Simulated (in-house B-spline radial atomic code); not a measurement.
# Po⁷²⁺: starting-point dependence of G0W0 and RPA

G0W0 and RPA are one-shot methods. How much does the choice of start matter for Po⁷²⁺?

Method: RPA, second order, AC-SOSEX and G0W0 (contour deformation) on a non-relativistic mean field, all electrons; no spin-orbit coupling, Breit or QED terms. Code: an in-house B-spline radial atomic code, version 1.

## 1. The atom as given

```
element               : polonium (Z = 84)
charge                : +72
electrons             : 12
configuration         : [Ne] 3s2
next ion, run as well : [Ne] 3s1
Hamiltonian           : non-relativistic, point nucleus
starts                : Hartree-Fock, PBE, CAM-B3LYP, ωB97X, PBEsol
```

Outer shells as boxes (Hund's rule):

Po72+
```
[Ne] core
3s [↑↓]
```

## 2. Run with the Hartree-Fock start

Settings of the run:

```ini
Z = 84
electrons = 12.0
configuration = [Ne] 3s2
hamiltonian = nr
method = hf
lmax = 9
spin_polarised = False
box_radius = 1.6
intervals = 46
```

Launch:

```bash
$ python run_gw.py task.json out
```

The settings of every run stand in task.json; they run in order.

Main fields of the result record, rounded:

```text
{
  "status": "converged",
  "energies [hartree]": {
    "mean_field": -14029.71106,
    "exx_total": -14029.71106,
    "exchange": -150.1018529,
    "rpa": -1.0643709,
    "rpa_summed": -1.0605266,
    "direct_second_order": -1.1500504,
    "second_order_exchange": 0.45460263,
    "sosex": 0.41643268
  },
  "rpa_by_multipole [hartree]": [-0.152383, -0.635076, -0.159119, -0.0683637, -0.0240344, -0.0106415, -0.00541047, -0.00302433, -0.00181123, -0.000576588, -8.59421e-05],
  "polarisability [bohr^3: independent particles, RPA]": [0.00379061, 0.0026129],
  "gap [hartree]": 9.924399,
  "levels [hartree]": [
    {"name": "3s", "occ": 1, "e": -316.8769, "sx": -6.85857, "vxc": -6.85857, "sc": -0.3495187, "z": 0.9867314, "qp": -317.2268, "tail": -0.0003484733},
    {"name": "2p", "occ": 1, "e": -735.7793, "sx": -21.17221, "vxc": -21.17221, "sc": 0.1633372, "z": 0.9972274, "qp": -735.6168, "tail": -0.0008391056},
    {"name": "1s", "occ": 1, "e": -3315.632, "sx": -58.11022, "vxc": -58.11022, "sc": 0.8831136, "z": 0.9977739, "qp": -3314.749, "tail": -0.0002399993},
    {"name": "3p", "occ": 0, "e": -306.9525, "sx": -2.707614, "vxc": -2.707614, "sc": -0.1536589, "z": 0.9869227, "qp": -307.1066, "tail": -0.0004268905}
  ],
  "ion_energies [hartree]": {
    "mean_field": -13712.84107,
    "exx_total": -13712.84107,
    "exchange": -145.9028985,
    "rpa": -0.7711913,
    "rpa_summed": -0.76764486,
    "direct_second_order": -0.79173811,
    "second_order_exchange": 0.34214539,
    "sosex": 0.3294285
  }
}
```

It took 2 s on 1 thread, shared host.

In the record, exx_total is the Hartree-Fock functional on the start's orbitals, rpa_summed the RPA energy up to lmax and rpa the same with the tail beyond it, gap the smallest same-spin excitation energy of the start. For a level, e is the start's value, sx and sc the exchange and correlation self-energies, vxc the start's own term, z the quasi-particle weight, and qp = e + sx − vxc + sc + tail. Deeper levels of weight under 0.85 meet poles of the self-energy and are not shown.

Highest level 3s: -8622.7 eV in the start, -8632.2 eV after G0W0, weight 0.99.

The largest part of the RPA energy comes from multipole 1 (60 % of the sum).

## 3. Run with the PBE start

Changes to the settings of step 2:

```diff
@@ -4,3 +4,3 @@
 hamiltonian = nr
-method = hf
+method = pbe,pbe
 lmax = 9
```

From the record:

```text
{
  "status": "converged",
  "energies [hartree]": {
    "mean_field": -14029.32909,
    "exx_total": -14029.70447,
    "exchange": -150.0745428,
    "rpa": -1.2621193,
    "rpa_summed": -1.2582692,
    "direct_second_order": -1.4686225,
    "second_order_exchange": 0.6116884,
    "sosex": 0.51445871
  },
  "rpa_by_multipole [hartree]": [-0.155023, -0.814503, -0.17378, -0.0691397, -0.0241967, -0.0106894, -0.00542777, -0.0030315, -0.00181452, -0.000577631, -8.60088e-05],
  "polarisability [bohr^3: independent particles, RPA]": [0.00663554, 0.00369081],
  "gap [hartree]": 5.573584,
  "levels [hartree]": [
    {"name": "3s", "occ": 1, "e": -315.0685, "sx": -6.890207, "vxc": -5.079904, "sc": -0.4411463, "z": 0.9756309, "qp": -317.3203, "tail": -0.0003632962},
    {"name": "2p", "occ": 1, "e": -728.9238, "sx": -21.16934, "vxc": -14.31135, "sc": 0.2140616, "z": 0.9924379, "qp": -735.5686, "tail": -0.0008232824},
    {"name": "2s", "occ": 1, "e": -744.1932, "sx": -21.57408, "vxc": -13.16522, "sc": -0.1638286, "z": 0.9717313, "qp": -752.7666, "tail": -0.0007572062},
    {"name": "1s", "occ": 1, "e": -3293.2, "sx": -58.10225, "vxc": -35.66583, "sc": 0.9579948, "z": 0.997213, "qp": -3314.679, "tail": -0.0002416411},
    {"name": "3p", "occ": 0, "e": -309.4949, "sx": -2.735775, "vxc": -5.287882, "sc": -0.2136359, "z": 0.9724582, "qp": -307.1569, "tail": -0.0004361399}
  ],
  "ion_energies [hartree]": {
    "mean_field": -13712.10532,
    "exx_total": -13712.83513,
    "exchange": -145.8729438,
    "rpa": -0.84106416,
    "rpa_summed": -0.83751318,
    "direct_second_order": -0.88253929,
    "second_order_exchange": 0.42621893,
    "sosex": 0.39375238
  }
}
```

Wall time 2.2 s (1 thread, shared host).

G0W0 moves 3s down by 61.3 eV, to -8634.7 eV.

## 4. Run with the CAM-B3LYP start

Changes to the settings of step 3:

```diff
@@ -4,3 +4,3 @@
 hamiltonian = nr
-method = pbe,pbe
+method = camb3lyp
 lmax = 9
```

From the record:

```text
{
  "status": "converged",
  "energies [hartree]": {
    "mean_field": -14030.3011,
    "exx_total": -14029.70637,
    "exchange": -150.0835087,
    "rpa": -1.2008503,
    "rpa_summed": -1.1970013,
    "direct_second_order": -1.3616031,
    "second_order_exchange": 0.55862711,
    "sosex": 0.48385747
  },
  "rpa_by_multipole [hartree]": [-0.154504, -0.757956, -0.169791, -0.068977, -0.024163, -0.0106795, -0.00542424, -0.00303006, -0.00181387, -0.00057744, -8.59909e-05],
  "polarisability [bohr^3: independent particles, RPA]": [0.00565584, 0.00336934],
  "gap [hartree]": 6.561767,
  "levels [hartree]": [
    {"name": "3s", "occ": 1, "e": -315.5418, "sx": -6.884998, "vxc": -5.549233, "sc": -0.4182286, "z": 0.978959, "qp": -317.2961, "tail": -0.0003542251},
    {"name": "2p", "occ": 1, "e": -730.3744, "sx": -21.17065, "vxc": -15.76594, "sc": 0.1986319, "z": 0.9943558, "qp": -735.5813, "tail": -0.0008332672},
    {"name": "2s", "occ": 1, "e": -745.9172, "sx": -21.58178, "vxc": -14.89737, "sc": -0.2427049, "z": 0.9635018, "qp": -752.8451, "tail": -0.0007496492},
    {"name": "1s", "occ": 1, "e": -3297.766, "sx": -58.10477, "vxc": -40.24168, "sc": 0.9416702, "z": 0.9973492, "qp": -3314.688, "tail": -0.000239361},
    {"name": "3p", "occ": 0, "e": -308.98, "sx": -2.730925, "vxc": -4.765888, "sc": -0.196585, "z": 0.9772701, "qp": -307.1421, "tail": -0.0004297848}
  ],
  "ion_energies [hartree]": {
    "mean_field": -13713.16468,
    "exx_total": -13712.83707,
    "exchange": -145.883361,
    "rpa": -0.81925679,
    "rpa_summed": -0.81570671,
    "direct_second_order": -0.85260109,
    "second_order_exchange": 0.39765521,
    "sosex": 0.3729625
  }
}
```

Run time: 2.1 s. Hardware: 1 thread, shared host.

The 3s level moves from -8586.3 to -8634.1 eV (weight 0.98).

## 5. Run with the ωB97X start

Changes to the settings of step 4:

```diff
@@ -4,3 +4,3 @@
 hamiltonian = nr
-method = camb3lyp
+method = wb97x
 lmax = 9
```

From the record:

```text
{
  "status": "converged",
  "energies [hartree]": {
    "mean_field": -14030.83364,
    "exx_total": -14029.70421,
    "exchange": -150.0909055,
    "rpa": -1.2005957,
    "rpa_summed": -1.1967458,
    "direct_second_order": -1.360861,
    "second_order_exchange": 0.55821649,
    "sosex": 0.48368994
  },
  "rpa_by_multipole [hartree]": [-0.154478, -0.757635, -0.16983, -0.0690112, -0.0241728, -0.0106833, -0.00542599, -0.00303098, -0.00181439, -0.000577671, -8.60055e-05],
  "polarisability [bohr^3: independent particles, RPA]": [0.00563031, 0.00335737],
  "gap [hartree]": 6.584862,
  "levels [hartree]": [
    {"name": "3s", "occ": 1, "e": -315.6038, "sx": -6.888576, "vxc": -5.617862, "sc": -0.4195219, "z": 0.9788773, "qp": -317.2944, "tail": -0.0003541882},
    {"name": "2p", "occ": 1, "e": -730.1805, "sx": -21.17095, "vxc": -15.5774, "sc": 0.1992854, "z": 0.9942584, "qp": -735.5756, "tail": -0.0008327902},
    {"name": "2s", "occ": 1, "e": -745.7169, "sx": -21.58385, "vxc": -14.70337, "sc": -0.2393242, "z": 0.9648588, "qp": -752.8375, "tail": -0.0007508073},
    {"name": "1s", "occ": 1, "e": -3296.984, "sx": -58.10564, "vxc": -39.46434, "sc": 0.9427977, "z": 0.9973426, "qp": -3314.683, "tail": -0.0002391877},
    {"name": "3p", "occ": 0, "e": -309.019, "sx": -2.731438, "vxc": -4.809691, "sc": -0.1974074, "z": 0.9772829, "qp": -307.1385, "tail": -0.000430485}
  ],
  "ion_energies [hartree]": {
    "mean_field": -13714.08912,
    "exx_total": -13712.83562,
    "exchange": -145.8978718,
    "rpa": -0.81925309,
    "rpa_summed": -0.8157018,
    "direct_second_order": -0.85252652,
    "second_order_exchange": 0.39750975,
    "sosex": 0.37288624
  }
}
```

Run time: 2.1 s. Hardware: 1 thread, shared host.

Highest level 3s: -8588.0 eV in the start, -8634.0 eV after G0W0, weight 0.98.

## 6. Run with the PBEsol start

Changes to the settings of step 5:

```diff
@@ -4,3 +4,3 @@
 hamiltonian = nr
-method = wb97x
+method = pbesol
 lmax = 9
```

From the record:

```text
{
  "status": "converged",
  "energies [hartree]": {
    "mean_field": -14025.30068,
    "exx_total": -14029.7037,
    "exchange": -150.0547485,
    "rpa": -1.2631224,
    "rpa_summed": -1.2592722,
    "direct_second_order": -1.4704939,
    "second_order_exchange": 0.61261877,
    "sosex": 0.51496158
  },
  "rpa_by_multipole [hartree]": [-0.155034, -0.815465, -0.17381, -0.0691395, -0.0241967, -0.0106894, -0.00542777, -0.00303151, -0.00181453, -0.00057765, -8.60064e-05],
  "polarisability [bohr^3: independent particles, RPA]": [0.00665475, 0.00369692],
  "gap [hartree]": 5.557745,
  "levels [hartree]": [
    {"name": "3s", "occ": 1, "e": -315.0058, "sx": -6.889596, "vxc": -5.015223, "sc": -0.4400974, "z": 0.97574, "qp": -317.3206, "tail": -0.0003641631},
    {"name": "2p", "occ": 1, "e": -728.7928, "sx": -21.16762, "vxc": -14.17178, "sc": 0.2153814, "z": 0.9922563, "qp": -735.5741, "tail": -0.000837388},
    {"name": "2s", "occ": 1, "e": -744.0041, "sx": -21.57018, "vxc": -12.96786, "sc": -0.1595633, "z": 0.9718664, "qp": -752.7668, "tail": -0.0007572939},
    {"name": "1s", "occ": 1, "e": -3292.276, "sx": -58.09211, "vxc": -34.71316, "sc": 0.9601188, "z": 0.9971952, "qp": -3314.695, "tail": -0.0002415475},
    {"name": "3p", "occ": 0, "e": -309.448, "sx": -2.735652, "vxc": -5.239009, "sc": -0.2121998, "z": 0.9725072, "qp": -307.1573, "tail": -0.0004354875}
  ],
  "ion_energies [hartree]": {
    "mean_field": -13708.21101,
    "exx_total": -13712.83453,
    "exchange": -145.8546674,
    "rpa": -0.84141761,
    "rpa_summed": -0.8378666,
    "direct_second_order": -0.8830508,
    "second_order_exchange": 0.4267232,
    "sosex": 0.39410426
  }
}
```

It took 2.4 s on 1 thread, shared host.

The 3s level moves from -8571.7 to -8634.7 eV (weight 0.98).

## 7. All runs in one table

```csv
start,level,mean field (eV),G0W0 (eV),weight,RPA (hartree),RPA+SOSEX (hartree),"α, direct RPA (bohr³)",time,miss (eV)
Hartree-Fock,3s,-8622.7,-8632.2,0.987,-1.06437,-0.64794,0.002613,2 s,-918
PBE,3s,-8573.4,-8634.7,0.976,-1.26212,-0.74766,0.003691,2.2 s,-915
CAM-B3LYP,3s,-8586.3,-8634.1,0.979,-1.20085,-0.71699,0.003369,2.1 s,-916
ωB97X,3s,-8588.0,-8634.0,0.979,-1.20060,-0.71691,0.003357,2.1 s,-916
PBEsol,3s,-8571.7,-8634.7,0.976,-1.26312,-0.74816,0.003697,2.4 s,-915
```

The miss is the G0W0 removal energy (the level with its sign changed) less the tabulated theoretical ionisation energy, 9550.0 ± 70 eV. Times are single runs on a shared host.

Energy to remove one electron as a difference of total energies (eV), each species on its own start:

```csv
start,mean field,HF functional,RPA,RPA+SOSEX,second order
Hartree-Fock,8622.5,8622.5,8630.4,8628.1,8629.2
PBE,8632.1,8622.5,8633.9,8630.6,8633.4
CAM-B3LYP,8629.7,8622.5,8632.8,8629.8,8631.9
ωB97X,8619.1,8622.4,8632.8,8629.8,8631.9
PBEsol,8628.4,8622.4,8633.9,8630.6,8633.4
```

## 8. Outcome

| quantity | value |
| --- | --- |
| highest level, mean field (range over the runs) | -8622.7 to -8571.7 eV |
| highest level, G0W0 (range over the runs) | -8634.7 to -8632.2 eV |
| RPA correlation energy | -1.263 to -1.064 hartree |
| RPA+SOSEX | -0.7482 to -0.6479 hartree |
| tabulated theoretical ionisation energy (3s shell) | 9550.0 ± 70 eV (NIST Atomic Spectra Database, ionization energies) |
| G0W0 removal energy less that value | -918 to -915 eV |

In words: G0W0 turns a spread of 50.9 eV among the starts into one of 2.6 eV, 5.0 % of it. Semilocal starts leave the level too high; G0W0 lowers it by 61 to 63 eV. The RPA energy is largest in size on PBEsol and smallest on Hartree-Fock, 16 % apart; over the runs it loosely follows the gap of the start, as smaller excitation energies give more correlation. All runs miss the tabulated theoretical ionisation energy, 9550.0 ± 70 eV, by about -916 eV (-9.6 %), far more than they differ among themselves. Relativity, left out here, binds an s electron more tightly: it works in the direction of closing this gap. Read as a removal energy, the bare PBE level is off by -977 eV (-10 %) and the nearest bare level, Hartree-Fock's, by -927 eV. As differences of total energies the mean miss over the starts is 924 eV for mean field, 917 eV for RPA, 920 eV for RPA+SOSEX. The reference's uncertainty exceeds the spread between them. For so heavy an element the non-relativistic levels are a model, not the real atom's.
